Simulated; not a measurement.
# BiPdN: one candidate of a structure search, part 3 of 3

The task: take a trial cell of BiPdN to zero force and stress.

DFT PBE, scalar-relativistic, plane waves, PAW.

## 5. Second relaxation, mesh chosen anew

Contents of input.yaml:

```yaml
crystal:
  lattice:
    - [4.0647146928, 0.0, 0.0]
    - [-2.0323573464, 3.5201461831, 0.0]
    - [0.0, 0.0, 3.7936830764]
  atoms:
    - { symbol: Bi, position: [0.6666666667, 0.3333333333, 0.5] }
    - { symbol: Pd, position: [0.0, 0.0, 0.0] }
    - { symbol: "N", position: [0.3333333333, 0.6666666667, 0.5] }
basis:
  ecutwfc: 420
kpoints:
  mp_grid: { grid: [12, 12, 12] }
hamiltonian:
  xc: pbe
scf:
  occupations: { method: gaussian, width: 0.1 }
output:
  forces: true
  stress: true
  eigenvalues: true
relax:
  adjacent_minimum: "off"
  f_tol: 0.01
  max_steps: 80
  cell: { stress_tol: 0.05 }
```

Started as:

```
$ dft run input.yaml --threads 1 --pin off --max-ram 2048MiB --backend cpu --events-out ev --progress --plain --runs-dir out
```

Log, shortened:

```text
Warning: RAYON_NUM_THREADS=1 ignored (pool sized by the plan → 1); use --threads N
[...]
Pseudopotentials: kind: paw
Pseudopotential: Bi, paw, valence charge 15, recommended cutoff 420 eV (normal), Bi.paw
Pseudopotential: Pd, paw, valence charge 18, recommended cutoff 420 eV (normal), Pd.paw
Pseudopotential: N, paw, valence charge 5, recommended cutoff 420 eV (normal), N.paw
Functional definition: PBE
[...]
Crystal: 3 atoms, lattice volume = 54.281 Å³
[...]
  F+E_penalty+E_count = -19750.36101411 eV   max|allowed force component| = 7.448e-16 eV/Å   (the final SCF, on the basis selected at the relaxed cell)
  cell:  # Å, volume = 54.2815 Å³
    - [4.064714692799619, 0.0, 0.0]
    - [-2.0323573463998095, 3.5201461831003305, 0.0]
    - [0.0, 0.0, 3.7936830764]
  atoms:
    - { symbol: Bi, position: [0.6666666666666666, 0.3333333333333333, 0.4999999999999999] }
    - { symbol: Pd, position: [0.0, 0.0, 0.0] }
    - { symbol: N, position: [0.3333333333333333, 0.6666666666666666, 0.4999999999999999] }
```

It took 37 s on 1 thread of Arm Neoverse V1, shared host; peak memory 0.46 GiB.

The steps of the relaxation:

| step | energy from step 1 (eV/cell) | largest force component (eV/Å) | pressure (GPa) | volume (Å³) |
| --- | --- | --- | --- | --- |
| 1 | 0.0000 | 0.0000 | 0.00 | 54.28 |
| 2 | 0.0000 | 0.0000 | 0.00 | 54.28 |

Step 1 is the start. Step 2 repeats the geometry before it on a plane-wave basis chosen anew for that cell, so its energy need not be comparable with the rows above.

|  | before | after | change |
| --- | --- | --- | --- |
| a (Å) | 4.065 | 4.065 | 0.0 % |
| b (Å) | 4.065 | 4.065 | 0.0 % |
| c (Å) | 3.794 | 3.794 | 0.0 % |
| volume (Å³/atom) | 18.09 | 18.09 | 0.0 % |
| shortest distance (Å) | 2.347 | 2.347 | 0.0 % |
| space group (0.01 Å) | P-6m2 | P-6m2 | same |

Forces and stress were held to the start's 12 operations: a distortion of lower symmetry was not tested.

## 6. A further run, with the input changed

Contents of input.yaml:

```yaml
crystal:
  lattice:
    - [7.68119744, 0.0, 0.0]
    - [-3.84059872, 6.65211212, 0.0]
    - [0.0, 0.0, 7.16902192]
  atoms:
    - { symbol: Bi, position: [0.6666666667, 0.3333333333, 0.5] }
    - { symbol: Pd, position: [0.0, 0.0, 0.0] }
    - { symbol: "N", position: [0.3333333333, 0.6666666667, 0.5] }
basis:
  ecutwfc: 420
kpoints:
  mp_grid: { grid: [12, 12, 12] }
hamiltonian:
  xc: pbe
scf:
  occupations: { method: gaussian, width: 0.1 }
  max_iter: 75
output:
  forces: true
  eigenvalues: true
  stress: true
```

Started as:

```
$ dft run input.yaml --threads 1 --pin off --max-ram 2048MiB --backend cpu --events-out ev --progress --plain --runs-dir out
```

Log:

```text
Warning: RAYON_NUM_THREADS=1 ignored (pool sized by the plan → 1); use --threads N
[... 10 set-up lines as earlier in the session ...]
Crystal: 3 atoms, lattice volume = 366.310 Å³
Basis set: ecut = 420 eV, 7157 PW (Γ), exchange–correlation on 108×108×96 points (8 copies of the dense FFT grid, shifted against one another)
Bands: 23, of which v1, the nominal top of the filled ones, is band 19 counted from 1 (18 counted from 0)
[... 1 set-up line as earlier in the session ...]
Space group: P-6m2 (ITA 187), of the structure as read, at distance tolerance 7.2e-5 Å
k-points: 133 of 1728 (time reversal used)
[... 10 set-up lines as earlier in the session ...]
SCF iter   1: F=—  HF=-19745.584534 eV  |F-HF|=—  |Δ(HF+E_count)|=         —  Δρ=1.55e-1  dr2=2.77e2  ethr=1.77e-3  ⟨swp⟩=6.2  Hψ=13058  notcnv=0
preconditioner: auto → LDOS  [insulator: Δε(μ)=0.483 eV  Ē_g=4.113 eV  σ=0.100 eV  W_gap=0.54  n_scr=40 (ndim 8)  ℏωp=8.7 eV  f_vac=0.561  D(μ)=54.50/eV (n_scr^D=862)  ε∞_Penn≈5.5  β→1.0]
SCF iter   2: F=—  HF=-19895.153894 eV  |F-HF|=—  |Δ(HF+E_count)|=    1.50e2  Δρ=2.02e-1  dr2=4.05e2  ethr=1.77e-3  ⟨swp⟩=7.5  Hψ=10880  notcnv=0  defer=7
preconditioner: auto → Resta (q_TF=auto, 1.870 Å⁻¹)  ε∞=2.5  [insulator: Δε(μ)=1.108 eV  Ē_g=7.151 eV  σ=0.100 eV  W_gap=1.00  n_scr=40 (ndim 8)  ℏωp=8.7 eV  f_vac=0.613  D(μ)=0.00/eV (n_scr^D=0)  ε∞_Penn≈2.5  vacuum switching on, ρ_ref=3.7e-3 e/Å³  β→0.5]
SCF iter   3: F=—  HF=-19829.523681 eV  |F-HF|=—  |Δ(HF+E_count)|=    6.56e1  Δρ=1.86e-1  dr2=3.42e2  ethr=1.77e-3  ⟨swp⟩=6.3  Hψ=9254  notcnv=0  defer=16
SCF iter   4: F=—  HF=-19770.452679 eV  |F-HF|=—  |Δ(HF+E_count)|=    5.91e1  Δρ=1.13e-1  dr2=1.28e2  ethr=1.77e-3  ⟨swp⟩=5.3  Hψ=9104  notcnv=0
SCF iter   5: F=—  HF=-19773.246708 eV  |F-HF|=—  |Δ(HF+E_count)|=    2.79e0  Δρ=1.36e-1  dr2=1.33e2  ethr=1.77e-3  ⟨swp⟩=4.0  Hψ=9582  notcnv=0
SCF iter   6: F=—  HF=-19751.864397 eV  |F-HF|=—  |Δ(HF+E_count)|=    2.14e1  Δρ=9.64e-2  dr2=8.39e1  ethr=1.77e-3  ⟨swp⟩=3.0  Hψ=7564  notcnv=0
SCF iter   7: F=—  HF=-19741.747529 eV  |F-HF|=—  |Δ(HF+E_count)|=    1.01e1  Δρ=6.29e-2  dr2=3.83e1  ethr=1.77e-3  ⟨swp⟩=4.0  Hψ=6685  notcnv=0
SCF iter   8: F=—  HF=-19745.716841 eV  |F-HF|=—  |Δ(HF+E_count)|=    3.97e0  Δρ=8.27e-2  dr2=6.75e1  ethr=1.77e-3  ⟨swp⟩=2.3  Hψ=6042  notcnv=0
```

Run time: 91 s. Hardware: 1 thread of Arm Neoverse V1, shared host.

## 7. What went wrong

The run was stopped at its time limit.

A unit slip: numbers in bohr are taken as ångström. The shortest distance in the input is 4.43 Å, between atoms 1 (Bi) and 3 (N).

Fix: convert the lengths to the unit that the input reads.

## 8. Outcome

The summary covers parts 1 to 3. Changes of volume or cell count from the first structure of part 1.

| quantity | value |
| --- | --- |
| symmetry at the end (tolerance 0.05 Å) | space group P-6m2 (No. 187) |
| conventional cell | a = 4.065 Å, b = 4.065 Å, c = 3.794 Å, α = 90.00°, β = 90.00°, γ = 120.00° |
| volume | 18.09 Å³/atom |
| energy over the elements (uncorrected; H, N, O, F and Cl as molecules) | +1.02 eV/atom |
| gap on the mesh | none (metal) |

In words: The space group P-6m2 (No. 187) is kept, and the volume per atom shrinks by 10.8 % from the first guess. The formation energy is positive, so the separate elements lie lower. No finished test with a distortion of lower symmetry is shown, so the end may be a saddle point. The runs treat Bi without spin-orbit coupling. Other magnetic orders were not searched.
